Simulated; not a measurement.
# SnH2 (triplet): one geometry, many settings at distance Sn1–H2 = 2.108 Å

Aim: run SnH2 (triplet) at one geometry under a spread of methods and options, and see what each costs and gives.

Program: an electronic-structure code, Gaussian basis. Level of theory: the settings change from run to run. These are calculated values, not measurements.

19 further runs of the same task are left out: 16 that didn't finish, 3 set aside as unsound or not needed.

## (1) The system

The geometry derives from a PBE0/def2-TZVP stationary point (not a proven minimum). One bond is set to the value named and the two fragments are kept rigid. No spin-orbit coupling is included. Elements past krypton take def2 core potentials.

3 atoms, charge 0, spin multiplicity 3.

Atoms are counted from 1 here; the program's logs count them from 0.

Bond lengths: Sn1–H2 2.108 Å, Sn1–H3 1.715 Å. Angles: H2–Sn1–H3 119.7°.

Geometry (Å):

```xyz
3
charge 0, multiplicity 3
Sn    0.0000   -0.0160    0.0028
H     0.0000    1.0433   -1.8197
H     0.0000    0.8458    1.4856
```

## (2) CCSD on ROHF/def2-mTZVP

Input file in.yaml:

```yaml
crystal:
  periodic: [false, false, false]
  atoms:
    - {symbol: Sn, position_ang: [0.000000, -0.016040, 0.002837]}
    - {symbol: H, position_ang: [0.000000, 1.043280, -1.819663]}
    - {symbol: H, position_ang: [0.000000, 0.845804, 1.485590]}
basis:
  gaussian: {orbitals: def2-mTZVP}
magnetization: {spin_polarized: false, initial_magnetization: 2}
correlation: {method: ccsd, electrons: outside_noble_gas}
```

On the command line:

```console
dft run in.yaml --threads 1 --pin off --events-out ev --progress --plain --max-ram 2393MiB
```

What it wrote:

```text
Functional definition: HF
  name "HF"
  cite "Fock, Z. Phys. 61, 126 (1930) doi:10.1007/BF01340294"
  parent pbe
  exchange = exact_x
  correlation = 0
504 factors; integrals over basis functions are off by at most 2.3e-4 eV
mean field evaluation 1: about -5834.0016 eV, gradient 6.4e0 eV
mean field evaluation 2: about -5834.0305 eV, gradient 6.5e0 eV
mean field evaluation 4: about -5834.6055 eV, gradient 1.4e0 eV
mean field evaluation 8: about -5834.6384 eV, gradient 1.5e-1 eV
mean field evaluation 16: about -5834.4896 eV, gradient 2.8e0 eV
mean field evaluation 32: about -5832.4468 eV, gradient 2.2e-1 eV
mean field evaluation 64: about -5832.3635 eV, gradient 1.3e0 eV
mean field -5834.63938565 eV, -214.4190425619 hartree, gradient 2.1e-6 eV, S^2 2.000000; 1 other end points of the search recorded, 0 dependent functions left out
mean field evaluation 96: about -5834.6806 eV, gradient 7.5e-1 eV
determinant -5834.63938565 eV, -214.4190425619 hartree, with singles and doubles -5836.88708328 eV, -214.5016439263 hartree
determinant -5832.44782028 eV, -214.3385040200 hartree, with singles and doubles -5834.63771689 eV, -214.4189812364 hartree
9 core orbitals not correlated: weight in the atoms' cores, before any rotation towards them, 0.999 or more for the frozen orbitals, at most 0.001 for the correlated occupied ones
reference -5834.63938565 eV, -214.4190425619 hartree; 4, 2 occupied and 29, 31 virtual orbitals, 504 factors
second order -1.55738925 eV of doubles, -0.03418632 eV of singles
cycle   1  -2.23855840 eV  change   -9.7e-2 eV  update   1.7e-2
cycle   2  -2.24982420 eV  change   -1.1e-2 eV  update   6.1e-3
cycle   3  -2.25350470 eV  change   -3.7e-3 eV  update   2.4e-3
cycle   4  -2.25446238 eV  change   -9.6e-4 eV  update   1.3e-3
cycle   5  -2.25478179 eV  change   -3.2e-4 eV  update   6.7e-4
cycle   6  -2.25499239 eV  change   -2.1e-4 eV  update   3.0e-4
cycle   7  -2.25500508 eV  change   -1.3e-5 eV  update   1.1e-4
cycle   8  -2.25495839 eV  change    4.7e-5 eV  update   4.9e-5
cycle   9  -2.25494683 eV  change    1.2e-5 eV  update   1.7e-5
cycle  10  -2.25494993 eV  change   -3.1e-6 eV  update   6.4e-6
Total energy: -5836.89433558 eV, -214.5019104436 hartree
```

Run time: 1.7 s. Hardware: 1 thread of Intel Xeon Platinum 8259CL at 2.50GHz, shared host.

From the report: correlation -2.2549 eV; T1 0.032; largest double amplitude 0.07.

## (3) MRCISD+Q(6,6)/def2-mTZVP

in.yaml: that of step 2 with these lines changed.

```diff
@@ -9,2 +9,3 @@
 magnetization: {spin_polarized: false, initial_magnetization: 2}
-correlation: {method: ccsd, electrons: outside_noble_gas}
+correlation: {method: fic_mrcisd_q, electrons: outside_noble_gas, active_space: {window: {electrons: 6, orbitals: 6}}}
+accuracy: high
```

Launched as before.

What it wrote:

```text
Functional definition: HF
  name "HF"
  cite "Fock, Z. Phys. 61, 126 (1930) doi:10.1007/BF01340294"
  parent pbe
  exchange = exact_x
  correlation = 0
871 factors; integrals over basis functions are off by at most 3.4e-9 eV
mean field evaluation 1: about -5833.9279 eV, gradient 6.3e0 eV
mean field evaluation 2: about -5834.0251 eV, gradient 6.5e0 eV
mean field evaluation 4: about -5834.6046 eV, gradient 1.4e0 eV
mean field evaluation 8: about -5834.6384 eV, gradient 1.6e-1 eV
mean field evaluation 16: about -5834.6394 eV, gradient 4.1e-8 eV
mean field -5834.63942229 eV, -214.4190439087 hartree, gradient 4.1e-8 eV, S^2 2.000000; 0 other end points of the search recorded, 0 dependent functions left out
reference -5834.63942229 eV, -214.4190439087 hartree; 13, 11 occupied and 29, 31 virtual orbitals, 871 factors
state -5835.84063776 eV, -214.4631877629 hartree
contracted CI cycle   1: correlation 0.00000000 eV, 0.0000000000 hartree, residual 6.69e0 eV
contracted CI cycle   2: correlation -1.03900062 eV, -0.0381825685 hartree, residual 1.54e0 eV
contracted CI cycle   3: correlation -1.08834672 eV, -0.0399960041 hartree, residual 3.83e-1 eV
contracted CI cycle   4: correlation -1.09113949 eV, -0.0400986365 hartree, residual 1.21e-1 eV
contracted CI cycle   5: correlation -1.09136113 eV, -0.0401067816 hartree, residual 3.29e-2 eV
contracted CI cycle   6: correlation -1.09137844 eV, -0.0401074180 hartree, residual 8.57e-3 eV
contracted CI cycle   7: correlation -1.09137979 eV, -0.0401074677 hartree, residual 2.38e-3 eV
contracted CI cycle   8: correlation -1.09137990 eV, -0.0401074716 hartree, residual 7.20e-4 eV
contracted CI cycle   9: correlation -1.09137991 eV, -0.0401074719 hartree, residual 2.15e-4 eV
contracted CI cycle  10: correlation -1.09137991 eV, -0.0401074719 hartree, residual 6.21e-5 eV
contracted CI cycle  11: correlation -1.09137991 eV, -0.0401074719 hartree, residual 1.67e-5 eV
contracted CI cycle  12: correlation -1.09137991 eV, -0.0401074719 hartree, residual 4.35e-6 eV
state -5835.84063776 eV, -214.4631877629 hartree; corrected -5836.97067808 eV, -214.5047159787 hartree
Total energy: -5836.97067808 eV, -214.5047159787 hartree
```

Run time: 3.1 s. Hardware: 1 thread of Intel Xeon Platinum 8259CL at 2.50GHz, shared host.

From the report: 200 determinants; active occupations 1.97, 1.92, 1.01, 1.00, 0.07, 0.03.

## (4) CASCI(4,4)/def2-mTZVP

in.yaml: that of step 3 with these lines changed.

```diff
@@ -9,3 +9,2 @@
 magnetization: {spin_polarized: false, initial_magnetization: 2}
-correlation: {method: fic_mrcisd_q, electrons: outside_noble_gas, active_space: {window: {electrons: 6, orbitals: 6}}}
-accuracy: high
+correlation: {active_space: {window: {electrons: 4, orbitals: 4}, fixed_orbitals: true}}
```

The command is unchanged.

What it wrote:

```text
Functional definition: HF
  name "HF"
  cite "Fock, Z. Phys. 61, 126 (1930) doi:10.1007/BF01340294"
  parent pbe
  exchange = exact_x
  correlation = 0
504 factors; integrals over basis functions are off by at most 2.3e-4 eV
mean field evaluation 1: about -5834.0016 eV, gradient 6.4e0 eV
mean field evaluation 2: about -5834.0305 eV, gradient 6.5e0 eV
mean field evaluation 4: about -5834.6055 eV, gradient 1.4e0 eV
mean field evaluation 8: about -5834.6384 eV, gradient 1.5e-1 eV
mean field -5834.63938565 eV, -214.4190425619 hartree, gradient 2.1e-6 eV, S^2 2.000000; 0 other end points of the search recorded, 0 dependent functions left out
reference -5834.63938565 eV, -214.4190425619 hartree; 13, 11 occupied and 29, 31 virtual orbitals, 504 factors
state -5834.79503313 eV, -214.4247625015 hartree
Total energy: -5834.79503313 eV, -214.4247625015 hartree
```

It took 0.72 s on 1 thread of Intel Xeon Platinum 8259CL at 2.50GHz, shared host.

From the report: 18 determinants; active occupations 1.98, 1.00, 1.00, 0.02.

## (5) MP2 on ROHF/def2-SVP

in.yaml: that of step 4 with these lines changed.

```diff
@@ -7,4 +7,4 @@
 basis:
-  gaussian: {orbitals: def2-mTZVP}
+  gaussian: {orbitals: def2-SVP}
 magnetization: {spin_polarized: false, initial_magnetization: 2}
-correlation: {active_space: {window: {electrons: 4, orbitals: 4}, fixed_orbitals: true}}
+correlation: {method: mp2, electrons: all}
```

The command is unchanged.

What it wrote:

```text
Functional definition: HF
  name "HF"
  cite "Fock, Z. Phys. 61, 126 (1930) doi:10.1007/BF01340294"
  parent pbe
  exchange = exact_x
  correlation = 0
444 factors; integrals over basis functions are off by at most 6.3e-4 eV
mean field evaluation 1: about -5834.0754 eV, gradient 6.1e0 eV
mean field evaluation 2: about -5834.0985 eV, gradient 6.1e0 eV
mean field evaluation 4: about -5834.5812 eV, gradient 1.1e0 eV
mean field evaluation 8: about -5834.6036 eV, gradient 1.2e-1 eV
mean field -5834.60419033 eV, -214.4177491578 hartree, gradient 1.7e-6 eV, S^2 2.000000; 0 other end points of the search recorded, 0 dependent functions left out
mean field evaluation 16: about -5834.1491 eV, gradient 5.5e0 eV
mean field evaluation 32: about -5834.6883 eV, gradient 8.1e-1 eV
reference -5834.60419033 eV, -214.4177491578 hartree; 13, 11 occupied and 23, 25 virtual orbitals, 444 factors
second order -2.89573773 eV of doubles, -0.05004159 eV of singles
Total energy: -5837.54996966 eV, -214.5260045513 hartree
```

Run time: 0.78 s. Hardware: 1 thread of Intel Xeon Platinum 8259CL at 2.50GHz, shared host.

## (6) MP2 on UHF/def2-SVP

in.yaml: that of step 5 with these lines changed.

```diff
@@ -8,3 +8,3 @@
   gaussian: {orbitals: def2-SVP}
-magnetization: {spin_polarized: false, initial_magnetization: 2}
-correlation: {method: mp2, electrons: all}
+magnetization: {spin_polarized: true, initial_magnetization: 2}
+correlation: {method: mp2, electrons: valence}
```

Launched as before.

What it wrote:

```text
Functional definition: HF
  name "HF"
  cite "Fock, Z. Phys. 61, 126 (1930) doi:10.1007/BF01340294"
  parent pbe
  exchange = exact_x
  correlation = 0
444 factors; integrals over basis functions are off by at most 6.3e-4 eV
mean field evaluation 1: about -5834.1491 eV, gradient 5.5e0 eV
mean field evaluation 2: about -5834.1729 eV, gradient 5.5e0 eV
mean field evaluation 4: about -5834.6956 eV, gradient 8.5e-1 eV
mean field evaluation 8: about -5834.7170 eV, gradient 1.5e-1 eV
mean field evaluation 16: about -5834.7202 eV, gradient 2.4e-6 eV
mean field -5834.72016892 eV, -214.4220112923 hartree, gradient 2.4e-6 eV, S^2 2.045196; 2 other end points of the search recorded, 0 dependent functions left out
4 core orbitals not correlated: weight in the atoms' cores, before any rotation towards them, 1.000 or more for the frozen orbitals, at most 0.000 for the correlated occupied ones
reference -5834.72016892 eV, -214.4220112923 hartree; 9, 7 occupied and 23, 25 virtual orbitals, 444 factors
second order -2.33233076 eV of doubles, -0.00000000 eV of singles
Total energy: -5837.05249967 eV, -214.5077228667 hartree
```

It took 0.63 s on 1 thread of Intel Xeon Platinum 8259CL at 2.50GHz, shared host.

From the report: ⟨S²⟩ of the determinant 2.045 (pure triplet: 2.00).

## (7) CASCI(6,5)/def2-SVP

in.yaml: that of step 6 with these lines changed.

```diff
@@ -8,3 +8,4 @@
   gaussian: {orbitals: def2-SVP}
-magnetization: {spin_polarized: true, initial_magnetization: 2}
-correlation: {method: mp2, electrons: valence}
+magnetization: {spin_polarized: false, initial_magnetization: 2}
+correlation: {active_space: {window: {electrons: 6, orbitals: 5}, fixed_orbitals: true}}
+accuracy: high
```

Launched as before.

What it wrote:

```text
Functional definition: HF
  name "HF"
  cite "Fock, Z. Phys. 61, 126 (1930) doi:10.1007/BF01340294"
  parent pbe
  exchange = exact_x
  correlation = 0
819 factors; integrals over basis functions are off by at most 2.8e-9 eV
mean field evaluation 1: about -5834.0689 eV, gradient 6.1e0 eV
mean field evaluation 2: about -5834.0980 eV, gradient 6.2e0 eV
mean field evaluation 4: about -5834.5813 eV, gradient 1.1e0 eV
mean field evaluation 8: about -5834.6037 eV, gradient 1.1e-1 eV
mean field evaluation 16: about -5834.6042 eV, gradient 2.5e-8 eV
mean field -5834.60423591 eV, -214.4177508330 hartree, gradient 2.5e-8 eV, S^2 2.000000; 0 other end points of the search recorded, 0 dependent functions left out
reference -5834.60423591 eV, -214.4177508330 hartree; 13, 11 occupied and 23, 25 virtual orbitals, 819 factors
state -5834.91230583 eV, -214.4290721936 hartree
Total energy: -5834.91230583 eV, -214.4290721936 hartree
```

It took 0.99 s on 1 thread of Intel Xeon Platinum 8259CL at 2.50GHz, shared host.

From the report: 48 determinants; active occupations 2.00, 1.97, 1.00, 1.00, 0.03.

(Continued in part 2 of 2.)
